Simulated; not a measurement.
# In3Pt9CO2: further runs

The runs below take In3Pt9CO2 through electrostatic potential, with PBE.

Everything below comes from runs of the program. Logs are shortened: lines on timing, memory, paths and dates and some standing lists are left out, and cuts for length are marked.

## 1. The cell of the first run

The cell holds a slab with vacuum, 15 atoms: a = 5.640 Å, b = 5.640 Å, c = 22.605 Å, α = 90.00°, β = 90.00°, γ = 120.00°.

## 2. Electrostatic potential, PBE

input.yaml

```yaml
crystal:
  lattice:
    - [5.6398836867, 0.0, 0.0]
    - [-2.8199418434, 4.8842825471, 0.0]
    - [0.0, 0.0, 22.6049457471]
  atoms:
    - { symbol: In, position: [0.6666666667, 0.3333333333, 0.3539048529] }
    - { symbol: Pt, position: [0.6666666667, 0.8333333333, 0.3539048529] }
    - { symbol: Pt, position: [0.1666666667, 0.8333333333, 0.3539048529] }
    - { symbol: Pt, position: [0.1666666667, 0.3333333333, 0.3539048529] }
    - { symbol: In, position: [0.3333333333, 0.6666666667, 0.4557618934] }
    - { symbol: Pt, position: [0.3333333333, 0.1666666667, 0.4557618934] }
    - { symbol: Pt, position: [0.8333333333, 0.1666666667, 0.4557618934] }
    - { symbol: Pt, position: [0.8333333333, 0.6666666667, 0.4557618934] }
    - { symbol: In, position: [0.0, 0.0, 0.5576189338] }
    - { symbol: Pt, position: [0.0, 0.5, 0.5576189338] }
    - { symbol: Pt, position: [0.5, 0.5, 0.5576189338] }
    - { symbol: Pt, position: [0.5, 0.0, 0.5576189338] }
    - { symbol: O, position: [0.5, 0.0, 0.6735227732] }
    - { symbol: C, position: [0.2656908417, -0.0336719685, 0.6735227732] }
    - { symbol: O, position: [0.0313816834, -0.0673439369, 0.6735227732] }
hamiltonian:
  xc: pbe
  pseudopotentials: { kind: paw }
kpoints:
  mp_grid: { grid: [6, 6, 1] }
scf:
  occupations: { method: fermi_dirac, width: 0.05 }
output:
  forces: true
  eigenvalues: true
  write_density: true
  write_potential: true
  elf: true
  volumetric_format: npy
efield:
  axis: 3
  dipole_correction: true
  ramp_width: 0.04
```

Potentials or basis: built-in PAW.

The run is started by

```
$ dft run input.yaml --threads 4 --pin off --max-ram 11264MiB --backend cpu --events-out ev --progress --plain --runs-dir out
```

The log of the run:

```text
Warning: RAYON_NUM_THREADS=4 ignored (pool sized by the plan → 4); use --threads N
Engine: dft, aarch64-unknown-linux-gnu
Pseudopotentials: kind: paw
Pseudopotential: In, paw, valence charge 13, recommended cutoff 420 eV (normal), In.paw
Pseudopotential: Pt, paw, valence charge 18, recommended cutoff 420 eV (normal), Pt.paw
Pseudopotential: O, paw, valence charge 6, recommended cutoff 420 eV (normal), O.paw
Pseudopotential: C, paw, valence charge 4, recommended cutoff 420 eV (normal), C.paw
Functional definition: PBE
  parameter kappa = 0.804
  parameter beta = 0.06672455060314922
  exchange = pbe_x(kappa = kappa, mu = beta*pi^2/3)
  correlation = pbe_c(beta = beta)
Crystal: 15 atoms, lattice volume = 622.694 Å³
Basis set: ecut = 420 eV, 12147 PW (Γ), exchange–correlation on 80×80×320 points (8 copies of the dense FFT grid, shifted against one another)
Bands: 131, of which v1, the nominal top of the filled ones, is band 109 counted from 1 (108 counted from 0)
Symmetry: 1 space group operations
Space group: P1 (ITA 1), of the structure as read, at distance tolerance 8.5e-5 Å
k-points: 20 of 36 (time reversal used)
Non-local potential: In, projectors of the file, l = 0: 2, l = 1: 2, l = 2: 2, l = 3: 2
Non-local potential: Pt, projectors of the file, l = 0: 3, l = 1: 2, l = 2: 2, l = 3: 1
Non-local potential: O, projectors of the file, l = 0: 2, l = 1: 2, l = 2: 1
Non-local potential: C, projectors of the file, l = 0: 2, l = 1: 2, l = 2: 1
PAW form: soft (Blöchl's): semilocal exchange-correlation on the pseudo side does not see the compensation charge
PAW one-centre angular grid: In, 590 points (default); XC on 64 Gauss nodes
PAW one-centre angular grid: Pt, 590 points (default); XC on 64 Gauss nodes
PAW one-centre angular grid: O, 110 points (default); XC on 64 Gauss nodes
PAW one-centre angular grid: C, 110 points (default); XC on 64 Gauss nodes
Initial density: superposition of atomic densities (neutral atoms: chi_scale 0, normalization atom), corrected by the library's trained network
[... 21 lines left out ...]
Internal energy: -130884.393971 eV  (E = F + TS)
E sigma→0 (E₀):  -130884.447544 eV
Entropy (-TS):   -0.107146 eV (-7.143 meV/atom)
Fermi energy:    3.625830 eV
Dipole field:    D = 0.033436 V/Å  (p = 0.115062 e·Å, saw-weighted, corrected)
Work function:   Φ+ = 4.3307 eV   Φ− = 5.0865 eV
Levels:          The Fermi level and band energies are counted from a zero that moves with the ramp; work functions are not
--- Per-component energies (eV) ---
  E_band       = -4703.386658
  E_kinetic    = 6907.855720
  E_local      = -271938.995832  (includes V_loc(G=0)·N_el)
  E_nonlocal   = 3031.363200
  E_hartree    = 132073.480061
  E_xc         = -3190.335392
  E_vxc        = -3261.425302  (∫ρ·V_xc dr)
  E_paw        = -97973.258303  (= ΣΔE_a)
  E_vpaw       = -3596.035512  (= ΣTr[D̂ρ^β])
  E_aug_tail   = 0.006617  (compensation charges beyond the density's cutoff)
  E_efield     = 0.001924  (sawtooth field / dipole correction)
  E_vefield    = 6.875378  (∫n·V_field dr)
  E_ewald      = 100205.488036
  E_smearing   = -0.107146  (= −TS)
  E_closure    = 0.000000  (closes the sum)
  Σ components = -130884.501117   (vs F -130884.501117, Δ=0.00e0)
--- Forces (eV/Å), atoms counted from 1 ---
  atom   1  In     0.00034208     0.00444175    -1.08849550
  atom   2  Pt    -0.01674794    -0.02425075    -0.03491165
  atom   3  Pt     0.02069472    -0.01941891    -0.02858175
  atom   4  Pt     0.00247019     0.01940043     0.02741626
  atom   5  In    -0.00509023    -0.00163768    -0.02366049
  atom   6  Pt     0.02511542    -0.03615372    -0.01064436
  atom   7  Pt    -0.01075761    -0.04480606    -0.03243505
  atom   8  Pt    -0.00498892     0.01927185    -0.04562063
  atom   9  In    -0.22552139     0.04924243     0.49482832
  atom  10  Pt     0.05083781    -0.05943937    -0.11222294
  atom  11  Pt    -0.03531710    -0.00609584    -0.08213955
  atom  12  Pt     0.10844986     0.10954634    -0.37213779
  atom  13  O     -5.05652279    -0.66942016     0.61700614
  atom  14  C      0.30383310    -0.04124543     0.03608103
  atom  15  O      4.84320938     0.70057032     0.65556368
  max |Σ_I F_I| component: 4.57e-5 eV/Å
--- Band table (eV; the first three rows and the last of 20) ---
  k-point 0: bands = ["-94.4667", "-94.4535", "-94.4486", "-94.2280", "-94.0968", "-94.0809", "-94.0800", "-94.0734", "-94.0722", "-48.9030", "-48.7788", "-48.7586", "-48.7562", "-48.7429", "-48.7359", "-48.6077", "-48.6055", "-48.5972", "-48.5951", "-48.5464", "-48.5321", "-48.4683", "-48.4489", "-48.4382", "-48.4023", "-48.3433", "-48.3149", "-48.3138", "-48.2831", "-48.2770", "-48.2750", "-48.2199", "-48.1986", "-48.1866", "-48.1848", "-48.1738", "-20.5037", "-19.5164", "-10.8673", "-10.8668", "-10.8359", "-10.7937", "-10.7933", "-10.6188", "-10.5658", "-10.5493", "-10.5230", "-10.5091", "-10.5060", "-10.4606", "-10.4602", "-10.4168", "-10.4160", "-6.5453", "-6.1778", "-4.8808", "-4.7010", "-4.2321", "-4.0178", "-3.6908", "-2.5480", "-2.2331", "-2.0702", "-1.6312", "-1.5809", "-1.4168", "-1.2620", "-1.1605", "-1.1420", "-1.1296", "-0.9677", "-0.9388", "-0.8021", "-0.7656", "-0.5309", "0.1159", "0.1516", "0.2070", "0.2175", "0.5349", "0.6596", "0.7222", "1.0101", "1.0369", "1.2603", "1.3498", "1.3752", "1.8188", "1.8231", "2.1471", "2.1747", "2.1969", "2.2444", "2.2658", "2.5166", "2.5911", "2.6342", "2.6899", "2.7226", "2.8927", "2.8996", "3.1292", "3.1339", "3.2117", "3.4198", "3.5345", "3.5685", "3.8652", "4.1541", "4.1563", "4.2270", "4.7614", "4.8192", "5.0967", "5.1843", "5.1901", "5.2140", "6.2166", "6.3698", "6.9305", "7.1201", "7.5818", "8.2677", "8.3177", "8.3365", "8.3606", "8.6876", "8.7108", "8.7407", "9.3801", "9.4440"]
  k-point 1: bands = ["-94.4661", "-94.4534", "-94.4492", "-94.2279", "-94.0962", "-94.0810", "-94.0806", "-94.0734", "-94.0722", "-48.8895", "-48.7762", "-48.7574", "-48.7482", "-48.7405", "-48.7373", "-48.6211", "-48.6113", "-48.6041", "-48.5804", "-48.5329", "-48.5259", "-48.4692", "-48.4401", "-48.4368", "-48.4020", "-48.3484", "-48.3294", "-48.3211", "-48.2930", "-48.2846", "-48.2775", "-48.2185", "-48.1986", "-48.1882", "-48.1841", "-48.1744", "-20.5034", "-19.5166", "-10.8599", "-10.8511", "-10.8264", "-10.7905", "-10.7874", "-10.6121", "-10.5587", "-10.5406", "-10.5189", "-10.5057", "-10.4974", "-10.4536", "-10.4479", "-10.4146", "-10.4132", "-6.5416", "-5.9686", "-4.8235", "-4.6995", "-4.2485", "-3.8713", "-3.5820", "-2.4386", "-2.1309", "-2.0189", "-1.7310", "-1.6072", "-1.4118", "-1.2311", "-1.1672", "-1.1088", "-1.0724", "-1.0421", "-0.9605", "-0.6956", "-0.5570", "-0.4302", "-0.0875", "0.0889", "0.2072", "0.3141", "0.4592", "0.5123", "0.6500", "1.0283", "1.0403", "1.0751", "1.2052", "1.2947", "1.5906", "1.7330", "1.7411", "1.8933", "1.9876", "2.0906", "2.1017", "2.2514", "2.3362", "2.5356", "2.5844", "2.7176", "2.7628", "2.8564", "2.9452", "3.0197", "3.1667", "3.2789", "3.3224", "3.4756", "3.5958", "3.7176", "3.9020", "4.2775", "4.5352", "4.5658", "5.1823", "5.7175", "5.8576", "6.0906", "6.2563", "6.5140", "7.0842", "7.4660", "7.8177", "8.0490", "8.3317", "8.4566", "8.5827", "8.8279", "9.2322", "9.5300", "9.7192", "9.9162"]
  k-point 2: bands = ["-94.4650", "-94.4531", "-94.4507", "-94.2278", "-94.0949", "-94.0819", "-94.0811", "-94.0735", "-94.0722", "-48.8581", "-48.7694", "-48.7525", "-48.7431", "-48.7399", "-48.7179", "-48.6608", "-48.6368", "-48.6062", "-48.5419", "-48.5121", "-48.5021", "-48.4741", "-48.4277", "-48.4157", "-48.4014", "-48.3642", "-48.3606", "-48.3436", "-48.3359", "-48.2872", "-48.2807", "-48.2151", "-48.1984", "-48.1919", "-48.1823", "-48.1758", "-20.5029", "-19.5169", "-10.8504", "-10.8204", "-10.8038", "-10.7824", "-10.7743", "-10.6011", "-10.5490", "-10.5284", "-10.5083", "-10.4886", "-10.4847", "-10.4375", "-10.4300", "-10.4107", "-10.3978", "-6.5382", "-5.3734", "-4.7371", "-4.6785", "-4.2761", "-3.5526", "-3.3731", "-2.6329", "-2.0683", "-1.9366", "-1.7006", "-1.5396", "-1.3858", "-1.2885", "-1.1548", "-1.0148", "-0.8858", "-0.8056", "-0.7767", "-0.6361", "-0.4285", "-0.3011", "-0.0781", "0.0239", "0.1236", "0.1353", "0.1819", "0.4883", "0.6171", "0.6427", "0.8120", "0.9332", "1.1511", "1.1755", "1.2507", "1.2841", "1.4051", "1.5169", "1.6709", "1.7192", "1.8066", "1.8636", "1.9286", "2.1018", "2.1114", "2.3551", "2.4282", "2.4597", "2.5656", "2.6278", "2.7975", "2.8994", "3.1264", "3.2287", "3.4708", "3.6229", "3.8283", "4.4082", "5.0507", "5.1325", "5.4749", "5.5026", "6.2663", "6.3020", "6.7355", "7.0523", "7.5467", "7.9205", "8.2479", "8.6238", "8.8812", "9.0377", "9.1574", "9.5314", "9.6066", "10.0866", "10.2579", "10.5390"]
  k-point 19: bands = ["-94.4640", "-94.4542", "-94.4505", "-94.2279", "-94.0951", "-94.0794", "-94.0778", "-94.0757", "-94.0755", "-48.8358", "-48.7645", "-48.7567", "-48.7388", "-48.7357", "-48.6961", "-48.6872", "-48.6675", "-48.6029", "-48.5587", "-48.5054", "-48.4887", "-48.4046", "-48.3937", "-48.3934", "-48.3909", "-48.3884", "-48.3775", "-48.3732", "-48.3686", "-48.3193", "-48.2862", "-48.2148", "-48.1968", "-48.1860", "-48.1849", "-48.1818", "-20.4922", "-19.5322", "-10.8464", "-10.8067", "-10.7932", "-10.7757", "-10.7668", "-10.5944", "-10.5411", "-10.5258", "-10.5002", "-10.4830", "-10.4782", "-10.4307", "-10.4247", "-10.4075", "-10.3852", "-6.2620", "-5.0978", "-4.7775", "-4.4516", "-4.2295", "-4.1832", "-2.9071", "-2.6859", "-2.1058", "-2.0401", "-1.7932", "-1.5729", "-1.4120", "-1.2436", "-1.0368", "-0.8299", "-0.8157", "-0.6269", "-0.6118", "-0.5719", "-0.5281", "-0.3788", "-0.1485", "-0.0699", "0.0670", "0.2705", "0.3731", "0.5331", "0.5560", "0.6065", "0.6623", "0.7819", "0.8624", "0.8852", "1.0247", "1.1858", "1.2797", "1.2997", "1.3602", "1.7038", "1.7128", "1.8020", "1.8320", "1.8600", "1.8926", "2.0328", "2.1240", "2.2532", "2.3192", "2.4611", "2.6849", "2.8307", "3.0759", "3.2124", "3.4569", "3.8496", "4.0662", "4.1802", "4.8226", "5.3207", "5.7450", "6.1903", "6.3415", "6.4637", "6.6993", "7.1803", "7.3546", "8.1899", "9.0040", "9.1022", "9.6060", "9.6835", "9.7868", "9.8583", "9.9123", "9.9423", "10.0294", "10.0883"]
```

It took 82 s on 4 threads of Arm Neoverse V1, shared host; peak memory 2.5 GiB.

What came out:

| Quantity | Value |
| --- | --- |
| Free energy | -130884.5011 eV |
| Largest force | 5.138 eV/Å |
| Band gap on the k mesh | none (metal or under the smearing width) |
| Work function of the upper face | 4.33 eV |
| Work function of the lower face | 5.09 eV |
| Dipole across the slab | 0.115 e·Å |

Forces in eV/Å, atoms in the order of the input:
```
In   0.000  0.004 -1.088
Pt  -0.017 -0.024 -0.035
Pt   0.021 -0.019 -0.029
Pt   0.002  0.019  0.027
In  -0.005 -0.002 -0.024
Pt   0.025 -0.036 -0.011
Pt  -0.011 -0.045 -0.032
Pt  -0.005  0.019 -0.046
In  -0.226  0.049  0.495
Pt   0.051 -0.059 -0.112
Pt  -0.035 -0.006 -0.082
Pt   0.108  0.110 -0.372
O   -5.057 -0.669  0.617
C    0.304 -0.041  0.036
O    4.843  0.701  0.656
```

Levels at points of the mesh, in eV from the Fermi level:
| k point | band 104 | band 105 | band 106 | band 107 | band 108 | band 109 | band 110 | band 111 | band 112 | band 113 |
| --- | --- | --- | --- | --- | --- | --- | --- | --- | --- | --- |
| (0.00, 0.00, 0.00) | -0.41 | -0.21 | -0.09 | -0.06 | 0.24 | 0.53 | 0.53 | 0.60 | 1.14 | 1.19 |
| (0.00, -0.50, 0.00) | -0.95 | -0.81 | -0.57 | -0.44 | -0.16 | 0.22 | 0.35 | 0.53 | 1.27 | 1.68 |
| (-0.50, 0.00, 0.00) | -0.97 | -0.80 | -0.56 | -0.40 | -0.17 | 0.23 | 0.40 | 0.60 | 1.21 | 1.70 |
| (-0.50, -0.50, 0.00) | -0.94 | -0.80 | -0.55 | -0.41 | -0.17 | 0.22 | 0.44 | 0.55 | 1.20 | 1.69 |

Caveat: an odd number of electrons without spin polarisation forces a metal; a magnetic or distorted state may lie lower. Spin-orbit coupling is left out, which matters for the levels of Pt.

(Continued in part 2 of 2.)
